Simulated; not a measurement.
# Cu on a CoSi₂(111) slab cut from the Fm-3m phase: a probe moved over the surface at fixed height, part 2 of 3

How does the energy of Cu on a CoSi₂(111) slab cut from the Fm-3m phase (6 atoms of substrate and one adsorbate in a 1 × 1 cell) change over two coordinates at once? A grid of runs gives the map.

DFT PBE+D3(BJ), scalar-relativistic, plane waves, PAW. The steps go on from the part before.

### Step 6. Point (4/6, 2/6) of the map's two axes

input.yaml

```yaml
crystal:
  lattice:
    - [3.7509472838, 0.0, 0.0]
    - [-1.8754736419, 3.2484156361, 0.0]
    - [0.0, 0.0, 21.9234027988]
  atoms:
    - { symbol: Si, position: [0.0, 0.0, 0.1824534283] }
    - { symbol: Co, position: [0.6666666667, 0.3333333333, 0.2173777015] }
    - { symbol: Si, position: [0.3333333333, 0.6666666667, 0.2523019746] }
    - { symbol: Si, position: [0.6666666667, 0.3333333333, 0.3209237326] }
    - { symbol: Co, position: [0.3333333333, 0.6666666667, 0.3578303649] }
    - { symbol: Si, position: [0.0, 0.0, 0.3887810153] }
    - { symbol: Cu, position: [0.6666666667, 0.3333333333, 0.5301824222] }
basis:
  ecutwfc: 420
kpoints:
  mp_grid: { grid: [9, 9, 1] }
hamiltonian:
  xc: pbe
  pseudopotentials: { kind: paw, paw: { folder: soft_1 } }
  dispersion: d3bj
scf:
  occupations: { method: gaussian, width: 0.1 }
output:
  forces: true
  eigenvalues: true
efield:
  axis: 3
  dipole_correction: true
  ramp_width: 0.04
```

Started as:

```sh
> dft run input.yaml --threads 1 --pin off --max-ram 3072MiB --backend cpu --events-out ev --progress --plain --runs-dir out
```

Standard output:

```text
Warning: RAYON_NUM_THREADS=1 ignored (pool sized by the plan → 1); use --threads N
Engine: dft, aarch64-unknown-linux-gnu
Pseudopotentials: kind: paw
Pseudopotential: Si, paw, valence charge 4, recommended cutoff 420 eV (normal), <dir>
Pseudopotential: Co, paw, valence charge 17, recommended cutoff 420 eV (normal), <dir>
Pseudopotential: Cu, paw, valence charge 19, recommended cutoff 420 eV (normal), <dir>
Functional definition: PBE
  parameter kappa = 0.804
  parameter beta = 0.06672455060314922
  exchange = pbe_x(kappa = kappa, mu = beta*pi^2/3)
  correlation = pbe_c(beta = beta)
Crystal: 7 atoms, lattice volume = 267.129 Å³
Basis set: ecut = 420 eV, 5245 PW (Γ), exchange–correlation on 54×54×300 points (8 copies of the dense FFT grid, shifted against one another)
Bands: 42, of which v1, the nominal top of the filled ones, is band 35 counted from 1 (34 counted from 0)
Symmetry: 6 space group operations
Space group: P3m1 (ITA 156), of the structure as read, at distance tolerance 6.4e-5 Å
k-points: 12 of 81 (time reversal used)
Non-local potential: Si, projectors of the file, l = 0: 2, l = 1: 2, l = 2: 1
Non-local potential: Co, projectors of the file, l = 0: 3, l = 1: 2, l = 2: 3, l = 3: 1
Non-local potential: Cu, projectors of the file, l = 0: 3, l = 1: 2, l = 2: 3, l = 3: 1
PAW form: soft (Blöchl's): semilocal exchange-correlation on the pseudo side does not see the compensation charge
PAW one-centre angular grid: Si, 110 points (default); XC on 64 Gauss nodes
PAW one-centre angular grid: Co, 590 points (default); XC on 64 Gauss nodes
PAW one-centre angular grid: Cu, 590 points (default); XC on 64 Gauss nodes
Initial wavefunctions: pseudopotential atomic-orbital guess
Functional: x = pbe(κ = 0.804, μ = 0.2195149727645171), c = pbe(β = 0.06672455060314922)
SCF iter   1: F=—  HF=-19436.565176 eV  |F-HF|=—  |Δ(HF+E_count)|=         —  Δρ=4.33e-1  dr2=1.26e3  ethr=3.10e-3  p=-0.000 e·Å  D=-8.32e-8 V/Å  ΔV_dip=0.00 eV  dr2_dipole=4.12e2  V_vac-E_F(+/−)=5.15/5.15 eV  ⟨swp⟩=10.8  Hψ=2689  notcnv=0
efield: sawtooth ramp at fractional position 0.8363 (placed from the atoms, in the widest stretch of the axis that holds none; the zero of the levels goes with the place), width 0.0400; the density the first Hamiltonian is built on has a dipole p = -0.000 e·Å; the dipole correction subtracts the counter field D = -8.32e-8 V/Å, which shifts the + side's vacuum level by +0.00 eV against the − side's; the planar-averaged density in the ramp window peaks in size at 1.1e-5 e/Å³
preconditioner: auto → LDOS  [metal: Δε(μ)=0.015 eV  Ē_g=6.751 eV  σ=0.100 eV  W_gap=0.08  n_scr=56 (ndim 8)  ℏωp=15.2 eV  f_vac=0.504  D(μ)=30.79/eV (n_scr^D=432)  β→1.0]
SCF iter   2: F=—  HF=-19426.176630 eV  |F-HF|=—  |Δ(HF+E_count)|=    1.04e1  Δρ=2.51e-1  dr2=1.39e2  ethr=3.10e-3  p=-0.031 e·Å  D=-2.10e-2 V/Å  ΔV_dip=0.46 eV  dr2_dipole=3.60e0  V_vac-E_F(+/−)=3.73/3.27 eV  ⟨swp⟩=6.6  Hψ=1469  notcnv=0  defer=1
SCF iter   3: F=—  HF=-19423.836609 eV  |F-HF|=—  |Δ(HF+E_count)|=    2.34e0  Δρ=1.51e-1  dr2=4.13e1  ethr=3.10e-3  p=-0.014 e·Å  D=-9.35e-3 V/Å  ΔV_dip=0.20 eV  dr2_dipole=5.64e-1  V_vac-E_F(+/−)=4.76/4.56 eV  ⟨swp⟩=4.4  Hψ=1411  notcnv=0  defer=21
SCF iter   4: F=—  HF=-19420.619511 eV  |F-HF|=—  |Δ(HF+E_count)|=    3.22e0  Δρ=2.54e-2  dr2=3.80e0  ethr=3.10e-3  p=0.062 e·Å  D=4.23e-2 V/Å  ΔV_dip=-0.93 eV  dr2_dipole=1.62e0  V_vac-E_F(+/−)=4.39/5.31 eV  ⟨swp⟩=4.0  Hψ=1315  notcnv=0  defer=22
SCF iter   5: F=—  HF=-19421.021097 eV  |F-HF|=—  |Δ(HF+E_count)|=   4.02e-1  Δρ=2.91e-2  dr2=2.62e0  ethr=3.10e-3  p=0.041 e·Å  D=2.75e-2 V/Å  ΔV_dip=-0.60 eV  dr2_dipole=6.83e-1  V_vac-E_F(+/−)=4.69/5.29 eV  ⟨swp⟩=2.2  Hψ=834  notcnv=0  defer=23
SCF iter   6: F=—  HF=-19421.156463 eV  |F-HF|=—  |Δ(HF+E_count)|=   1.35e-1  Δρ=1.15e-2  dr2=6.45e-1  ethr=3.10e-3  p=0.036 e·Å  D=2.41e-2 V/Å  ΔV_dip=-0.53 eV  dr2_dipole=2.45e-1  V_vac-E_F(+/−)=4.73/5.26 eV  ⟨swp⟩=2.2  Hψ=751  notcnv=0  defer=23
SCF iter   7: F=—  HF=-19421.135065 eV  |F-HF|=—  |Δ(HF+E_count)|=   2.14e-2  Δρ=7.53e-3  dr2=3.05e-1  ethr=9.35e-4  p=0.026 e·Å  D=1.75e-2 V/Å  ΔV_dip=-0.38 eV  dr2_dipole=1.14e-1  V_vac-E_F(+/−)=4.78/5.16 eV  ⟨swp⟩=2.4  Hψ=660  notcnv=0  defer=20
SCF iter   8: F=—  HF=-19421.117242 eV  |F-HF|=—  |Δ(HF+E_count)|=   1.78e-2  Δρ=6.11e-3  dr2=1.40e-1  ethr=4.42e-4  p=0.019 e·Å  D=1.27e-2 V/Å  ΔV_dip=-0.28 eV  dr2_dipole=4.20e-2  V_vac-E_F(+/−)=4.79/5.07 eV  ⟨swp⟩=2.2  Hψ=680  notcnv=0  defer=20
SCF iter   9: F=—  HF=-19421.111183 eV  |F-HF|=—  |Δ(HF+E_count)|=   6.06e-3  Δρ=2.03e-3  dr2=1.49e-2  ethr=2.03e-4  p=0.012 e·Å  D=8.42e-3 V/Å  ΔV_dip=-0.18 eV  dr2_dipole=1.78e-3  V_vac-E_F(+/−)=4.79/4.97 eV  ⟨swp⟩=2.2  Hψ=742  notcnv=0  defer=20
SCF iter  10: F=—  HF=-19421.111680 eV  |F-HF|=—  |Δ(HF+E_count)|=   4.97e-4  Δρ=5.23e-4  dr2=8.90e-4  ethr=2.16e-5  p=0.014 e·Å  D=9.19e-3 V/Å  ΔV_dip=-0.20 eV  dr2_dipole=7.11e-5  V_vac-E_F(+/−)=4.77/4.97 eV  ⟨swp⟩=1.4  Hψ=597  notcnv=0  defer=20
SCF iter  11: F=—  HF=-19421.111854 eV  |F-HF|=—  |Δ(HF+E_count)|=   1.74e-4  Δρ=1.51e-4  dr2=2.19e-4  ethr=1.29e-6  p=0.013 e·Å  D=8.79e-3 V/Å  ΔV_dip=-0.19 eV  dr2_dipole=9.23e-5  V_vac-E_F(+/−)=4.76/4.95 eV  ⟨swp⟩=2.0  Hψ=692  notcnv=0  defer=20
SCF iter  12: F=—  HF=-19421.111980 eV  |F-HF|=—  |Δ(HF+E_count)|=   1.26e-4  Δρ=2.25e-5  dr2=7.89e-6  ethr=3.18e-7  p=0.013 e·Å  D=8.65e-3 V/Å  ΔV_dip=-0.19 eV  dr2_dipole=2.13e-6  V_vac-E_F(+/−)=4.76/4.95 eV  ⟨swp⟩=1.5  Hψ=537  notcnv=0  defer=20
SCF iter  13: F=—  HF=-19421.111986 eV  |F-HF|=—  |Δ(HF+E_count)|=   6.27e-6  Δρ=4.45e-5  dr2=5.31e-6  ethr=1.14e-8  p=0.013 e·Å  D=8.67e-3 V/Å  ΔV_dip=-0.19 eV  dr2_dipole=1.28e-7  V_vac-E_F(+/−)=4.76/4.95 eV  ⟨swp⟩=2.2  Hψ=773  notcnv=0  defer=20
SCF iter  14: F=—  HF=-19421.111986 eV  |F-HF|=—  |Δ(HF+E_count)|=   2.09e-7  Δρ=1.42e-5  dr2=4.67e-7  ethr=7.69e-9  p=0.013 e·Å  D=8.67e-3 V/Å  ΔV_dip=-0.19 eV  dr2_dipole=4.10e-9  V_vac-E_F(+/−)=4.76/4.95 eV  ⟨swp⟩=2.0  Hψ=564  notcnv=0  defer=20
SCF iter  15: F=—  HF=-19421.111986 eV  |F-HF|=—  |Δ(HF+E_count)|=   1.67e-7  Δρ=6.75e-6  dr2=1.09e-7  ethr=1.45e-10  p=0.013 e·Å  D=8.68e-3 V/Å  ΔV_dip=-0.19 eV  dr2_dipole=1.64e-8  V_vac-E_F(+/−)=4.76/4.95 eV  ⟨swp⟩=18.4  Hψ=2919  notcnv=0
SCF iter  16: F=-19421.111986 eV  HF=-19421.111986 eV  |F-HF|=6.54e-9  |Δ(HF+E_count)|=   2.06e-8  Δρ=1.84e-6  dr2=1.05e-8  ethr=1.45e-10  p=0.013 e·Å  D=8.68e-3 V/Å  ΔV_dip=-0.19 eV  dr2_dipole=2.22e-9  V_vac-E_F(+/−)=4.76/4.95 eV  ⟨swp⟩=4.5  Hψ=1635  notcnv=0
SCF 1 converged in 16 iterations: F = -19421.111986 eV  dr2 = 1.05e-8
SCF converged after 16 iterations
Free energy (F): -19421.111986 eV
Harris-Foulkes:  -19421.111986 eV  (|F-HF|=6.54e-9)
Internal energy: -19421.088329 eV  (E = F + TS)
E sigma→0 (E₀):  -19421.100158 eV
Entropy (-TS):   -0.023658 eV (-3.380 meV/atom)
Fermi energy:    1.201538 eV
Dipole field:    D = 0.008734 V/Å  (p = 0.012893 e·Å, saw-weighted, corrected)
Work function:   Φ+ = 4.7550 eV   Φ− = 4.9465 eV
Levels:          The Fermi level and band energies are counted from a zero that moves with the ramp; work functions are not
--- Per-component energies (eV) ---
  E_band       = -1758.689465
  E_kinetic    = 1017.461545
  E_local      = -56056.932466  (includes V_loc(G=0)·N_el)
  E_nonlocal   = 1871.536749
  E_hartree    = 26909.926079
  E_xc         = -477.994183
  E_vxc        = -515.671052  (∫ρ·V_xc dr)
  E_paw        = -7024.005642  (= ΣΔE_a)
  E_vpaw       = -1894.967096  (= ΣTr[D̂ρ^β])
  E_aug_tail   = 0.001030  (compensation charges beyond the density's cutoff)
  E_efield     = 0.000056  (sawtooth field / dipole correction)
  E_vefield    = 0.030000  (∫n·V_field dr)
  E_ewald      = 14341.103831
  E_disp       = -2.185328  (pairwise vdW)
  E_smearing   = -0.023658  (= −TS)
  E_closure    = 0.000000  (closes the sum)
  Σ components = -19421.111986   (vs F -19421.111986, Δ=0.00e0)
--- Forces (eV/Å), atoms counted from 1 ---
  atom   1  Si     0.00000000    -0.00000000     0.39935527
  atom   2  Co     0.00000000    -0.00000000    -0.56067955
  atom   3  Si    -0.00000000    -0.00000000     0.18992289
  atom   4  Si     0.00000000     0.00000000     0.00123694
  atom   5  Co     0.00000000     0.00000000     0.22398529
  atom   6  Si     0.00000000     0.00000000     0.25713805
  atom   7  Cu    -0.00000000    -0.00000000    -0.51097973
  max |Σ_I F_I| component: 2.08e-5 eV/Å
--- Band table (eV; the first three rows and the last of 12) ---
  k-point 0: bands = ["-109.5346", "-93.4568", "-93.4436", "-66.9815", "-66.9815", "-66.9167", "-56.8095", "-56.8095", "-56.7848", "-56.7848", "-56.7154", "-56.7111", "-11.3777", "-9.3541", "-5.9983", "-2.6414", "-2.6414", "-2.6219", "-2.3646", "-2.3646", "-1.7271", "-0.6199", "-0.6199", "-0.6044", "-0.3090", "-0.3090", "0.1288", "0.1424", "0.1424", "0.2988", "0.2988", "0.4180", "2.1744", "2.1744", "3.2388", "3.6686", "4.0949", "4.0949", "4.2784", "4.7720", "5.2418", "5.2418"]
  k-point 1: bands = ["-109.5346", "-93.4568", "-93.4436", "-66.9815", "-66.9815", "-66.9167", "-56.8098", "-56.8096", "-56.7851", "-56.7849", "-56.7154", "-56.7111", "-11.2095", "-9.1862", "-5.9074", "-3.2708", "-2.6306", "-2.6122", "-2.2478", "-2.2003", "-1.6345", "-0.8477", "-0.7166", "-0.4729", "-0.2760", "-0.2470", "0.0255", "0.1333", "0.1646", "0.2716", "0.2949", "0.4217", "1.4541", "1.7974", "2.8773", "3.3230", "3.4896", "3.6400", "4.2495", "4.8613", "5.1836", "5.7690"]
  k-point 2: bands = ["-109.5346", "-93.4568", "-93.4435", "-66.9816", "-66.9815", "-66.9167", "-56.8105", "-56.8097", "-56.7858", "-56.7851", "-56.7153", "-56.7110", "-10.7106", "-8.6933", "-5.7094", "-4.2483", "-3.1908", "-2.5822", "-1.9387", "-1.9103", "-1.6351", "-1.1298", "-0.8704", "-0.3897", "-0.2485", "-0.2196", "0.0382", "0.1443", "0.2219", "0.2231", "0.2847", "0.4582", "0.8280", "1.1127", "1.1925", "2.3498", "3.1879", "3.3963", "4.5883", "4.7920", "5.5794", "5.7800"]
  k-point 11: bands = ["-109.5346", "-93.4567", "-93.4435", "-66.9817", "-66.9817", "-66.9167", "-56.8112", "-56.8111", "-56.7865", "-56.7865", "-56.7150", "-56.7110", "-7.4669", "-7.4185", "-6.8328", "-6.0977", "-3.9540", "-3.9150", "-3.1987", "-2.0015", "-1.9553", "-0.9919", "-0.7742", "-0.7132", "-0.3454", "-0.1622", "-0.0783", "-0.0191", "0.1566", "0.1636", "0.1900", "0.1940", "0.2724", "1.2409", "1.3295", "1.8496", "2.1367", "2.6029", "4.6369", "4.7854", "5.1579", "5.3494"]
```

Run time: 17 s. Hardware: 1 thread of Arm Neoverse V2, shared host; peak memory 0.46 GiB.

From the log: work function 4.76 eV (top face), 4.95 eV (bottom face); dipole along +c 0.013 e·Å per cell.

### Step 7. Grid point (0/6, 1/6) of the map's two axes

input.yaml: that of step 6 with these lines changed.

```diff
@@ -12,3 +12,3 @@
     - { symbol: Si, position: [0.0, 0.0, 0.3887810153] }
-    - { symbol: Cu, position: [0.6666666667, 0.3333333333, 0.5301824222] }
+    - { symbol: Cu, position: [0.0, 0.1666666667, 0.5301824222] }
 basis:
```

Started as:

```sh
> dft run input.yaml --threads 1 --pin off --max-ram 3072MiB --backend cpu --events-out ev --progress --plain --runs-dir out
```

Standard output (excerpt; [...] marks lines left out):

```text
[...]
SCF converged after 17 iterations
Free energy (F): -19421.252071 eV
[...]
E sigma→0 (E₀):  -19421.241510 eV
Entropy (-TS):   -0.021122 eV (-3.017 meV/atom)
Fermi energy:    1.222013 eV
Dipole field:    D = 0.011953 V/Å  (p = 0.017646 e·Å, saw-weighted, corrected)
Work function:   Φ+ = 4.6718 eV   Φ− = 4.9338 eV
[...]
--- Forces (eV/Å), atoms counted from 1 ---
  atom   1  Si    -0.00222147     0.00363440     0.39956738
  atom   2  Co    -0.00332404     0.00346524    -0.50609866
  atom   3  Si     0.00164685    -0.00287713     0.17446941
  atom   4  Si     0.00175877    -0.00823167     0.09390023
  atom   5  Co     0.00072844    -0.01883699     0.12418081
  atom   6  Si    -0.04912706     0.07539450     0.49588584
  atom   7  Cu     0.05053817    -0.05254719    -0.78187460
[...]
--- Band table (eV; the first three rows and the last of 41) ---
[...]
```

Wall time 60 s (1 thread of Arm Neoverse V2, shared host); peak memory 0.63 GiB.

This gives work function 4.67 eV (top face), 4.93 eV (bottom face); dipole along +c 0.018 e·Å per cell.

### Step 8. The run at (0/6, 3/6) of the map's two axes

input.yaml: that of step 7 with these lines changed.

```diff
@@ -12,3 +12,3 @@
     - { symbol: Si, position: [0.0, 0.0, 0.3887810153] }
-    - { symbol: Cu, position: [0.0, 0.1666666667, 0.5301824222] }
+    - { symbol: Cu, position: [0.0, 0.5, 0.5301824222] }
 basis:
```

Started as:

```sh
> dft run input.yaml --threads 1 --pin off --max-ram 3072MiB --backend cpu --events-out ev --progress --plain --runs-dir out
```

Standard output (excerpt; [...] marks lines left out):

```text
[...]
SCF converged after 22 iterations
Free energy (F): -19421.178138 eV
[...]
E sigma→0 (E₀):  -19421.166925 eV
Entropy (-TS):   -0.022425 eV (-3.204 meV/atom)
Fermi energy:    1.207773 eV
Dipole field:    D = 0.010935 V/Å  (p = 0.016143 e·Å, saw-weighted, corrected)
Work function:   Φ+ = 4.7135 eV   Φ− = 4.9533 eV
[...]
--- Forces (eV/Å), atoms counted from 1 ---
  atom   1  Si     0.00020160     0.00011640     0.39129686
  atom   2  Co    -0.00429762    -0.00248123    -0.55742278
  atom   3  Si    -0.00231776    -0.00133816     0.19337140
  atom   4  Si    -0.00803529    -0.00463918     0.00052219
  atom   5  Co    -0.03552160    -0.02050840     0.31442322
  atom   6  Si    -0.01660598    -0.00958746     0.30823522
  atom   7  Cu     0.06657696     0.03843823    -0.65043634
[...]
--- Band table (eV; the first three rows and the last of 25) ---
[...]
```

Wall time 46 s (1 thread of Arm Neoverse V2, shared host); peak memory 0.54 GiB.

From the log: work function 4.71 eV (top face), 4.95 eV (bottom face); dipole along +c 0.016 e·Å per cell.

[end of part 2 of 3]
